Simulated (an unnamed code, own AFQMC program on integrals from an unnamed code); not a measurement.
# BeLi− (singlet): AFQMC on the coupled-cluster ladder at distance Li1–Be2 = 7.858 Å, aug-cc-pVDZ

Aim: compute BeLi− (singlet) with auxiliary-field quantum Monte Carlo on the same integrals as coupled cluster, and set the energies side by side.

The runs use the unnamed code, Gaussian basis, and an in-house AFQMC program on its integrals; all values are calculated; aug-cc-pVDZ, frozen cores.

To be run: Full CI; PBE (unrestricted); r2SCAN (unrestricted); PBE0 (unrestricted); B3LYP (unrestricted); wB97M-V (unrestricted); B2PLYP (unrestricted); CCSD(T) on RHF; Full CI; CCSDT(Q) on RHF; Phaseless AFQMC, CISD trial on RHF; Phaseless AFQMC, single-determinant trial on RHF; UHF; CCSD(T) on UHF; Full CI; Full CI (triplet); CCSDT(Q) on UHF; Phaseless AFQMC, CISD trial on UHF; Phaseless AFQMC, single-determinant trial on UHF.

4 further runs of the same task are left out: 4 that didn't finish.

### 1 What is computed

The geometry derives from a PBE0/def2-TZVPD stationary point (not a proven minimum). One bond is set to the value named and the two fragments are kept rigid.

2 atoms, charge -1, spin multiplicity 1.

Atoms are counted from 1 here; the program's logs count them from 0.

No contacts short enough for the rule that draws bonds.

### 2 Full CI

in.yaml reads:

```yaml
crystal:
  periodic: [false, false, false]
  atoms:
    - {symbol: Li, position_ang: [0.000000, 0.000000, 0.000000]}
    - {symbol: Be, position_ang: [0.000000, 0.000000, 7.858000]}
basis:
  gaussian: {orbitals: aug-cc-pVDZ}
total_charge: -1
correlation: {method: fci, electrons: outside_noble_gas}
```

Run with:

```sh
$ dft run in.yaml --threads 1 --pin off --events-out ev --progress --plain --max-ram 1382MiB
```

Log:

```text
Functional definition: HF
  name "HF"
  cite "Fock, Z. Phys. 61, 126 (1930) doi:10.1007/BF01340294"
  parent pbe
  exchange = exact_x
  correlation = 0
722 factors; integrals over basis functions are off by at most 2.4e-7 eV
mean field evaluation 1: about -598.4401 eV, gradient 2.8e0 eV
mean field evaluation 2: about -598.4401 eV, gradient 2.8e0 eV
mean field evaluation 4: about -598.6527 eV, gradient 1.8e-1 eV
mean field evaluation 8: about -598.6539 eV, gradient 3.8e-6 eV
mean field -598.65386759 eV, -22.0001238517 hartree, gradient 2.1e-6 eV, S^2 0.000000; 0 other end points of the search recorded, 0 dependent functions left out; unrestricted orbitals would lower it
mean field evaluation 16: about -598.7354 eV, gradient 2.6e-1 eV
2 core orbitals not correlated: weight in the atoms' cores, before any rotation towards them, 1.000 or more for the frozen orbitals, at most 0.000 for the correlated occupied ones
reference -598.65386759 eV, -22.0001238517 hartree; 2, 2 occupied and 42, 42 virtual orbitals, 722 factors
state -600.60132061 eV, -22.0716914303 hartree
Total energy: -600.60132061 eV, -22.0716914303 hartree
```

Wall time 3.2 s (1 thread of Arm Neoverse V1, shared host).

From the report: 229,396 determinants, symmetry A1.

### 3 PBE (unrestricted)

Edit in.yaml of step 2 so:

```diff
@@ -8,2 +8,4 @@
 total_charge: -1
-correlation: {method: fci, electrons: outside_noble_gas}
+magnetization: {spin_polarized: true, initial_magnetization: 0}
+hamiltonian: {xc: {name: PBE}}
+output: {orbitals: {seedname: orbitals}}
```

Same command.

Log (excerpt; [...] marks lines left out):

```text
Functional definition: PBE
  name "PBE"
  cite "Perdew, Burke & Ernzerhof, Phys. Rev. Lett. 77, 3865 (1996) doi:10.1103/PhysRevLett.77.3865"
  parent pbe
[...]
339 factors; their error is unknown
[...]
mean field -601.78292034 eV, -22.1151144192 hartree, gradient 9.9e-7 eV, S^2 0.275478; 14 other end points of the search recorded, 0 dependent functions left out
reference -601.78298044 eV, -22.1151166281 hartree; 4, 4 occupied and 42, 42 virtual orbitals, 339 factors
Total energy: -601.78298044 eV, -22.1151166281 hartree
```

Wall time 11 s (1 thread of Arm Neoverse V1, shared host).

From the report: ⟨S²⟩ of the determinant 0.275 (pure singlet: 0.00).

### 4 r2SCAN (unrestricted)

Edit in.yaml of step 3 so:

```diff
@@ -9,3 +9,2 @@
 magnetization: {spin_polarized: true, initial_magnetization: 0}
-hamiltonian: {xc: {name: PBE}}
-output: {orbitals: {seedname: orbitals}}
+hamiltonian: {xc: {name: r2SCAN}}
```

Same command.

Log (excerpt; [...] marks lines left out):

```text
Functional definition: r2SCAN
  name "r2SCAN"
  cite "Furness, Kaplan, Ning, Perdew & Sun, J. Phys. Chem. Lett. 11, 8208 (2020) doi:10.1021/acs.jpclett.0c02405"
  cite "Furness, Kaplan, Ning, Perdew & Sun, J. Phys. Chem. Lett. 11, 9248 (2020) doi:10.1021/acs.jpclett.0c03077"
  parent r2scan
[...]
339 factors; their error is unknown
[...]
mean field -602.73049915 eV, -22.1499372985 hartree, gradient 1.2e-6 eV, S^2 0.435708; 12 other end points of the search recorded, 0 dependent functions left out
reference -602.73084151 eV, -22.1499498799 hartree; 4, 4 occupied and 42, 42 virtual orbitals, 339 factors
Total energy: -602.73084151 eV, -22.1499498799 hartree
```

It took 23 s on 1 thread of Arm Neoverse V1, shared host.

From the report: ⟨S²⟩ of the determinant 0.436 (pure singlet: 0.00).

### 5 PBE0 (unrestricted)

Edit in.yaml of step 4 so:

```diff
@@ -9,2 +9,3 @@
 magnetization: {spin_polarized: true, initial_magnetization: 0}
-hamiltonian: {xc: {name: r2SCAN}}
+hamiltonian: {xc: {name: PBE0}}
+output: {orbitals: {seedname: orbitals}}
```

Launched as before.

Log (excerpt; [...] marks lines left out):

```text
Functional definition: PBE0
  name "PBE0"
  cite "Adamo & Barone, J. Chem. Phys. 110, 6158 (1999) doi:10.1063/1.478522"
  cite "Perdew, Burke & Ernzerhof, Phys. Rev. Lett. 77, 3865 (1996) doi:10.1103/PhysRevLett.77.3865"
  parent pbe
[...]
339 factors; their error is unknown
[...]
mean field -601.99329993 eV, -22.1228457267 hartree, gradient 4.7e-6 eV, S^2 0.228033; 9 other end points of the search recorded, 0 dependent functions left out
reference -601.99334457 eV, -22.1228473671 hartree; 4, 4 occupied and 42, 42 virtual orbitals, 339 factors
Total energy: -601.99334457 eV, -22.1228473671 hartree
```

It took 10 s on 1 thread of Arm Neoverse V1, shared host.

From the report: ⟨S²⟩ of the determinant 0.228 (pure singlet: 0.00).

### 6 B3LYP (unrestricted)

Edit in.yaml of step 5 so:

```diff
@@ -9,3 +9,2 @@
 magnetization: {spin_polarized: true, initial_magnetization: 0}
-hamiltonian: {xc: {name: PBE0}}
-output: {orbitals: {seedname: orbitals}}
+hamiltonian: {xc: {name: B3LYP}}
```

Launched as before.

Log (excerpt; [...] marks lines left out):

```text
Functional definition: B3LYP
  name "B3LYP"
  cite "Stephens, Devlin, Chabalowski & Frisch, J. Phys. Chem. 98, 11623 (1994) doi:10.1021/j100096a001"
  cite "Becke, Phys. Rev. A 38, 3098 (1988) doi:10.1103/PhysRevA.38.3098"
  cite "Lee, Yang & Parr, Phys. Rev. B 37, 785 (1988) doi:10.1103/PhysRevB.37.785"
  cite "Vosko, Wilk & Nusair, Can. J. Phys. 58, 1200 (1980) doi:10.1139/p80-159"
[...]
339 factors; their error is unknown
[...]
mean field -603.75212960 eV, -22.1874815248 hartree, gradient 4.0e-6 eV, S^2 0.204508; 12 other end points of the search recorded, 0 dependent functions left out
reference -603.75236815 eV, -22.1874902915 hartree; 4, 4 occupied and 42, 42 virtual orbitals, 339 factors
Total energy: -603.75236815 eV, -22.1874902915 hartree
```

Run time: 11 s. Hardware: 1 thread of Arm Neoverse V1, shared host.

From the report: ⟨S²⟩ of the determinant 0.205 (pure singlet: 0.00).

### 7 wB97M-V (unrestricted)

Edit in.yaml of step 6 so:

```diff
@@ -9,2 +9,3 @@
 magnetization: {spin_polarized: true, initial_magnetization: 0}
-hamiltonian: {xc: {name: B3LYP}}
+hamiltonian: {xc: {name: wB97M-V}}
+output: {orbitals: {seedname: orbitals}}
```

Launched as before.

Log (excerpt; [...] marks lines left out):

```text
Functional definition: wB97M-V
  name "wB97M-V"
  cite "Mardirossian & Head-Gordon, J. Chem. Phys. 144, 214110 (2016) doi:10.1063/1.4952647"
  cite "Becke, J. Chem. Phys. 107, 8554 (1997) doi:10.1063/1.475007"
  cite "Vydrov & Van Voorhis, J. Chem. Phys. 133, 244103 (2010) doi:10.1063/1.3521275"
  # Of w^i u^j: cxij and so on, Table III.
[...]
  gx(w, u) = 1 - cx + cx01*u + cx10*w
  gss(w, u) = css00 + css04*u^4 + css10*w + css20*w^2 + css43*w^4*u^3
  gos(w, u) = cos00 + cos10*w + (cos20 + cos21*u)*w^2 + (cos60 + cos61*u)*w^6
[...]
      + integral(e_c_pw_mod_opposite_spin*gos(b97_w_opposite, b97_u_opposite)) + vv10(b, c)
339 factors; their error is unknown
196 factors; integrals over basis functions are off by at most 1.0e-4 eV
[...]
mean field -602.73778794 eV, -22.1502051565 hartree, gradient 2.7e-5 eV, S^2 0.000000; 6 other end points of the search recorded, 0 dependent functions left out
reference -602.73766529 eV, -22.1502006493 hartree; 4, 4 occupied and 42, 42 virtual orbitals, 339 factors
Total energy: -602.73766529 eV, -22.1502006493 hartree
```

Wall time 5.5 s (1 thread of Arm Neoverse V1, shared host).

From the report: ⟨S²⟩ of the determinant 0.000 (pure singlet: 0.00).

### 8 B2PLYP (unrestricted)

Edit in.yaml of step 7 so:

```diff
@@ -9,3 +9,3 @@
 magnetization: {spin_polarized: true, initial_magnetization: 0}
-hamiltonian: {xc: {name: wB97M-V}}
-output: {orbitals: {seedname: orbitals}}
+hamiltonian: {xc: {name: B2PLYP}}
+correlation: {electrons: outside_noble_gas}
```

Launched as before.

Log (excerpt; [...] marks lines left out):

```text
Functional definition: B2PLYP
  name "B2PLYP"
  cite "Grimme, J. Chem. Phys. 124, 034108 (2006) doi:10.1063/1.2148954"
  cite "Becke, Phys. Rev. A 38, 3098 (1988) doi:10.1103/PhysRevA.38.3098"
  cite "Lee, Yang & Parr, Phys. Rev. B 37, 785 (1988) doi:10.1103/PhysRevB.37.785"
[...]
408 factors; integrals over basis functions are off by at most 1.7e-4 eV
[...]
mean field -601.84123684 eV, -22.1172575111 hartree, gradient 8.7e-7 eV, S^2 0.000000; 13 other end points of the search recorded, 0 dependent functions left out
2 core orbitals not correlated: weight in the atoms' cores, before any rotation towards them, 1.000 or more for the frozen orbitals, at most 0.000 for the correlated occupied ones
reference -601.84138622 eV, -22.1172630009 hartree; 2, 2 occupied and 42, 42 virtual orbitals, 408 factors
second order -1.65658997 eV of doubles, -0.00000000 eV of singles
Total energy: -602.28866551 eV, -22.1337002117 hartree
```

It took 11 s on 1 thread of Arm Neoverse V1, shared host.

From the report: ⟨S²⟩ of the determinant 0.000 (pure singlet: 0.00).

### 9 CCSD(T) on RHF

in.yaml reads:

```yaml
crystal:
  periodic: [false, false, false]
  atoms:
    - {symbol: Li, position_ang: [0.000000, 0.000000, 0.000000]}
    - {symbol: Be, position_ang: [0.000000, 0.000000, 7.858000]}
basis:
  gaussian: {orbitals: aug-cc-pVDZ}
total_charge: -1
magnetization: {spin_polarized: false}
correlation: {method: ccsd_t, electrons: outside_noble_gas, hamiltonian_folder: ham}
```

Launched as before.

Log (excerpt; [...] marks lines left out):

```text
Functional definition: HF
  name "HF"
  cite "Fock, Z. Phys. 61, 126 (1930) doi:10.1007/BF01340294"
  parent pbe
[...]
408 factors; integrals over basis functions are off by at most 1.7e-4 eV
[...]
mean field -598.65386855 eV, -22.0001238872 hartree, gradient 2.2e-6 eV, S^2 0.000000; 2 other end points of the search recorded, 0 dependent functions left out; unrestricted orbitals would lower it
[...]
determinant -598.65386855 eV, -22.0001238872 hartree, with singles and doubles -600.62608885 eV, -22.0726016463 hartree
determinant -596.20983140 eV, -21.9103071786 hartree, with singles and doubles -597.96211064 eV, -21.9747022529 hartree
determinant -596.18616051 eV, -21.9094372891 hartree, with singles and doubles -597.89898115 eV, -21.9723822867 hartree
2 core orbitals not correlated: weight in the atoms' cores, before any rotation towards them, 1.000 or more for the frozen orbitals, at most 0.000 for the correlated occupied ones
reference -598.65386855 eV, -22.0001238872 hartree; 2, 2 occupied and 42, 42 virtual orbitals, 408 factors
second order -1.14553374 eV of doubles, -0.00000000 eV of singles
cycle   1  -1.93656884 eV  change    6.2e-3 eV  update   2.3e-2
[...]
cycle  13  -1.94370718 eV  change    2.1e-7 eV  update   3.2e-6
perturbative correction -0.00255008 eV, -0.0000937136 hartree
Total energy: -600.60012581 eV, -22.0716475220 hartree
```

It took 0.54 s on 1 thread of Arm Neoverse V1, shared host.

From the report: correlation -1.9463 eV; T1 0.034; largest double amplitude 0.16.

This run also writes the integrals to the folder ham.

### 10 Full CI

in.yaml reads:

```yaml
hamiltonian:
  integrals:
    folder: ../ham
correlation: {method: fci}
```

Same command.

Log:

```text
Functional definition: HF
  name "HF"
  cite "Fock, Z. Phys. 61, 126 (1930) doi:10.1007/BF01340294"
  parent pbe
  exchange = exact_x
  correlation = 0
reference -598.65386855 eV, -22.0001238872 hartree; 2, 2 occupied and 42, 42 virtual orbitals, 408 factors
state -600.60124748 eV, -22.0716887427 hartree
Total energy: -600.60124748 eV, -22.0716887427 hartree
```

Run time: 2.8 s. Hardware: 1 thread of Arm Neoverse V1, shared host.

From the report: 229,396 determinants.

### 11 CCSDT(Q) on RHF

in.yaml reads:

```yaml
crystal:
  periodic: [false, false, false]
  atoms:
    - {symbol: Li, position_ang: [0.000000, 0.000000, 0.000000]}
    - {symbol: Be, position_ang: [0.000000, 0.000000, 7.858000]}
basis:
  gaussian: {orbitals: aug-cc-pVDZ}
total_charge: -1
magnetization: {spin_polarized: false}
correlation: {method: ccsdt_q, electrons: outside_noble_gas}
```

Same command.

Log (excerpt; [...] marks lines left out):

```text
Functional definition: HF
  name "HF"
  cite "Fock, Z. Phys. 61, 126 (1930) doi:10.1007/BF01340294"
  parent pbe
[...]
722 factors; integrals over basis functions are off by at most 2.4e-7 eV
[...]
mean field -598.65386759 eV, -22.0001238517 hartree, gradient 2.1e-6 eV, S^2 0.000000; 2 other end points of the search recorded, 0 dependent functions left out; unrestricted orbitals would lower it
determinant -598.65386759 eV, -22.0001238517 hartree, with singles and doubles -600.62616935 eV, -22.0726046046 hartree
determinant -596.20983938 eV, -21.9103074716 hartree, with singles and doubles -597.96217592 eV, -21.9747046517 hartree
determinant -596.18616793 eV, -21.9094375621 hartree, with singles and doubles -597.89908339 eV, -21.9723860440 hartree
2 core orbitals not correlated: weight in the atoms' cores, before any rotation towards them, 1.000 or more for the frozen orbitals, at most 0.000 for the correlated occupied ones
reference -598.65386759 eV, -22.0001238517 hartree; 2, 2 occupied and 42, 42 virtual orbitals, 722 factors
second order -1.14559923 eV of doubles, -0.00000000 eV of singles
cycle   1  -1.53295435 eV  change   -3.9e-1 eV  update   1.2e-1
[...]
cycle  19  -1.94717197 eV  change    1.4e-7 eV  update   3.2e-7
perturbative correction -0.00018063 eV, -0.0000066381 hartree
Total energy: -600.60122019 eV, -22.0716877398 hartree
```

Wall time 2.3 s (1 thread of Arm Neoverse V1, shared host).

From the report: correlation -1.9474 eV; T1 0.034; largest double amplitude 0.16.

### 12 Phaseless AFQMC, CISD trial on RHF

It reads the integrals that the CCSD(T) run on this determinant wrote.

Run with:

```sh
$ afqmc ham --method phaseless --trial cisd --walkers 60 --populations 1 --least-time 40 --time-step 0.005 --steps-per-block 50 --equilibration-blocks 40 --max-blocks 300 --target-error 0.00048 --factor-cut 1e-05 --seed 9174 --release-times 0.24,0.51,0.99,1.62,2.4 --release-step 0.03 --release-every 4 --taylor-order 6
```

Log:

```text
orbitals 44  electrons 2 2  factors 273 of 408
reference energy -22.00012389 Eh
CCSD correlation -0.07142988 Eh in 15 cycles, weight of the determinant in the CISD state 0.7980
energy of the start -22.071554 Eh
 block  time / (1/Eh)  mean weight  energy / Eh
     1     0.250  0.9997  -22.071039
     2     0.500  0.9997  -22.070718
     3     0.750  0.9998  -22.070472
     4     1.000  1.0000  -22.070269
     5     1.250  0.9999  -22.070218
     6     1.500  0.9998  -22.070117
     7     1.750  0.9997  -22.070185
     8     2.000  1.0005  -22.070272
     9     2.250  0.9996  -22.070300
    10     2.500  0.9991  -22.070291
    11     2.750  1.0000  -22.070676
    16     4.000  1.0000  -22.069800
    21     5.250  1.0006  -22.070477
    26     6.500  0.9997  -22.070118
    31     7.750  1.0001  -22.069910
    36     9.000  1.0005  -22.069356
    41    10.250  1.0000  -22.069938
    46    11.500  1.0010  -22.070345
    51    12.750  1.0005  -22.070840
    56    14.000  0.9998  -22.071472
    61    15.250  0.9996  -22.071749
    66    16.500  0.9996  -22.071318
    71    17.750  1.0004  -22.071220
    76    19.000  0.9987  -22.071623
    81    20.250  0.9997  -22.070998
    86    21.500  0.9996  -22.068055
    91    22.750  1.0011  -22.070233
    96    24.000  1.0002  -22.070933
   101    25.250  1.0005  -22.071040
   106    26.500  0.9999  -22.070466
   111    27.750  1.0007  -22.070409
   116    29.000  0.9999  -22.069457
   121    30.250  1.0004  -22.067506
   126    31.500  1.0006  -22.070313
   131    32.750  0.9997  -22.070862
   136    34.000  1.0000  -22.071536
   141    35.250  0.9997  -22.070353
   146    36.500  1.0001  -22.071426
   151    37.750  0.9991  -22.068019
   156    39.000  1.0001  -22.074718
   161    40.250  0.9993  -22.069732
   166    41.500  1.0001  -22.071695
   171    42.750  1.0002  -22.072861
   176    44.000  0.9999  -22.075572
   181    45.250  1.0002  -22.074621
   186    46.500  1.0004  -22.070097
   191    47.750  1.0003  -22.071513
   196    49.000  1.0006  -22.071704
blocks merged  error / Eh  count
     1  0.000147  160
     2  0.000174  80
     4  0.000195  40
     8  0.000207  20
    16  0.000226  10
released: time / (1/Eh)  energy / Eh  error  mean overlap
  0.24  -22.071551  0.000278  0.9992
  0.51  -22.071398  0.000222  1.0000
  0.99  -22.071512  0.000253  0.9944
  1.62  -22.071902  0.000350  1.0089
  2.40  -22.071460  0.000402  0.9959
energy -22.070781 +/- 0.000207 Eh
```

Energy -600.5765 ± 0.0056 eV. Caveats: constraint bias not in the error.

### 13 Phaseless AFQMC, single-determinant trial on RHF

It reads the integrals that the CCSD(T) run on this determinant wrote.

Run with:

```sh
$ afqmc ham --method phaseless --trial hf --walkers 120 --populations 1 --least-time 40 --time-step 0.005 --steps-per-block 20 --equilibration-blocks 160 --max-blocks 600 --target-error 0.00144 --factor-cut 1e-05 --seed 1488 --taylor-order 6
```

Log:

```text
orbitals 44  electrons 2 2  factors 273 of 408
reference energy -22.00012389 Eh
CCSD correlation -0.07142988 Eh in 15 cycles, weight of the determinant in the CISD state 0.7980
energy of the start -22.000124 Eh
 block  time / (1/Eh)  mean weight  energy / Eh
     1     0.100  0.9998  -22.003418
     2     0.200  1.0002  -22.007063
     3     0.300  1.0001  -22.009933
     4     0.400  0.9997  -22.011858
     5     0.500  0.9999  -22.014332
     6     0.600  1.0002  -22.016611
     7     0.700  1.0009  -22.018302
     8     0.800  1.0003  -22.020175
     9     0.900  0.9995  -22.022275
    10     1.000  0.9998  -22.024212
    17     1.700  0.9999  -22.032155
    33     3.300  0.9998  -22.044024
    49     4.900  1.0004  -22.064420
    65     6.500  1.0003  -22.063237
    81     8.100  1.0012  -22.063866
    97     9.700  1.0002  -22.072905
   113    11.300  0.9998  -22.068179
   129    12.900  0.9997  -22.069179
   145    14.500  0.9998  -22.075916
   161    16.100  1.0006  -22.059005
   177    17.700  0.9988  -22.070334
   193    19.300  0.9995  -22.061921
   209    20.900  0.9997  -22.065725
   225    22.500  1.0002  -22.064469
   241    24.100  0.9999  -22.070009
   257    25.700  0.9996  -22.064904
   273    27.300  1.0007  -22.066081
   289    28.900  1.0001  -22.088370
   305    30.500  1.0005  -22.070447
   321    32.100  0.9996  -22.080598
   337    33.700  0.9998  -22.069855
   353    35.300  0.9992  -22.065291
   369    36.900  0.9996  -22.069947
   385    38.500  1.0012  -22.076714
   401    40.100  1.0001  -22.105481
   417    41.700  1.0000  -22.065774
   433    43.300  1.0006  -22.061401
   449    44.900  0.9994  -22.087123
   465    46.500  0.9994  -22.063534
   481    48.100  0.9998  -22.079312
   497    49.700  0.9993  -22.065951
   513    51.300  0.9994  -22.064436
   529    52.900  1.0006  -22.077634
   545    54.500  1.0015  -22.060075
   561    56.100  0.9999  -22.050218
   577    57.700  0.9999  -22.056824
   593    59.300  0.9991  -22.062366
   609    60.900  1.0000  -22.064572
   625    62.500  0.9987  -22.055686
blocks merged  error / Eh  count
     1  0.000530  480
     2  0.000715  240
     4  0.000942  120
     8  0.001185  60
    16  0.001375  30
    32  0.001693  15
energy -22.069389 +/- 0.001375 Eh
```

Energy -600.5387 ± 0.0374 eV. Caveats: constraint bias not in the error. The error still grows with block length (0.0322 to 0.0461 eV), so the bar may be too small.

### 14 UHF

Edit in.yaml of step 11 so:

```diff
@@ -8,3 +8,4 @@
 total_charge: -1
-magnetization: {spin_polarized: false}
-correlation: {method: ccsdt_q, electrons: outside_noble_gas}
+magnetization: {spin_polarized: true, initial_magnetization: 0}
+hamiltonian: {xc: hf}
+output: {orbitals: {seedname: orbitals}}
```

Run with:

```sh
$ dft run in.yaml --threads 1 --pin off --events-out ev --progress --plain --max-ram 1382MiB
```

Log (excerpt; [...] marks lines left out):

```text
Functional definition: HF
  name "HF"
  cite "Fock, Z. Phys. 61, 126 (1930) doi:10.1007/BF01340294"
  parent pbe
[...]
382 factors; their error is unknown
[...]
mean field -598.74958487 eV, -22.0036413970 hartree, gradient 7.8e-6 eV, S^2 0.675117; 8 other end points of the search recorded, 0 dependent functions left out
reference -598.74958487 eV, -22.0036413970 hartree; 4, 4 occupied and 42, 42 virtual orbitals, 382 factors
Total energy: -598.74958487 eV, -22.0036413970 hartree
```

Wall time 1.4 s (1 thread of Arm Neoverse V1, shared host).

From the report: ⟨S²⟩ of the determinant 0.675 (pure singlet: 0.00). The determinant is far from a pure spin state, so its energy mixes those of several spin states (harmless only where they are near-degenerate, as at dissociation).

(Part 1 of 2 ends here.)
